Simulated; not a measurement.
The system is InAg.

```
In Ag
1.0
     3.46479    0.00000    0.00000
     0.00000    3.46479    0.00000
     0.00000    0.00000    3.46479
In Ag
1 1
Direct
  0.50000 0.50000 0.50000
  0.00000 0.00000 0.00000
```

The cell comes from a database or a generator and needn't be the stable form of this composition.

```yaml
Program: an electronic-structure code
Task: relaxation of cell and atoms
Functional: B3LYP
Potentials_or_basis: built-in PAW
Cutoff: "420 eV (not typed: the program's choice for these potentials)"
k_mesh: 4 × 4 × 4
Occupations: fermi-dirac, width 0.05 eV
Spin: no spin polarisation
```

At the start: volume 20.80 Å³/atom.

Q: How do energy, volume and symmetry change on relaxing?

A: It ends after 5 steps and the volume is 22.02 Å³/atom (+5.9 %); space group Pm-3m (No. 221, to 0.05 Å).

Step by step:
| step | energy change (eV) | largest force (eV/Å) | volume (Å³) |
| --- | --- | --- | --- |
| 1 | 0.0000 | 0.0000 | 41.59 |
| 2 | -0.0212 | 0.0000 | 45.24 |
| 3 | -0.0269 | 0.0000 | 44.20 |
| 4 | -0.0271 | 0.0000 | 44.04 |
| 5 | -0.0279 | 0.0000 | 44.04 |

Final structure:
```
In Ag
1.0
     3.53140    0.00000    0.00000
     0.00000    3.53140    0.00000
     0.00000    0.00000    3.53140
In Ag
1 1
Direct
  0.50000 0.50000 0.50000
  0.00000 0.00000 0.00000
```

Caveat: the k mesh is coarse (spacing up to 0.45 Å⁻¹), so the values aren't converged, least of all with exact exchange; the plane-wave basis is chosen anew once the cell has moved, so the energies of steps on either side of that aren't comparable; the PAW data sets come from PBE, with cores solved anew for the run's functional, which leaves a small shift of forces and pressure.

Cost: the B3LYP cell relaxation behind this (2 atoms in its input) took 49 s of wall time on one NVIDIA H100 GPU, with 2 threads of AMD EPYC 7R13 (Zen 3). The host was shared, and the program was a development build.
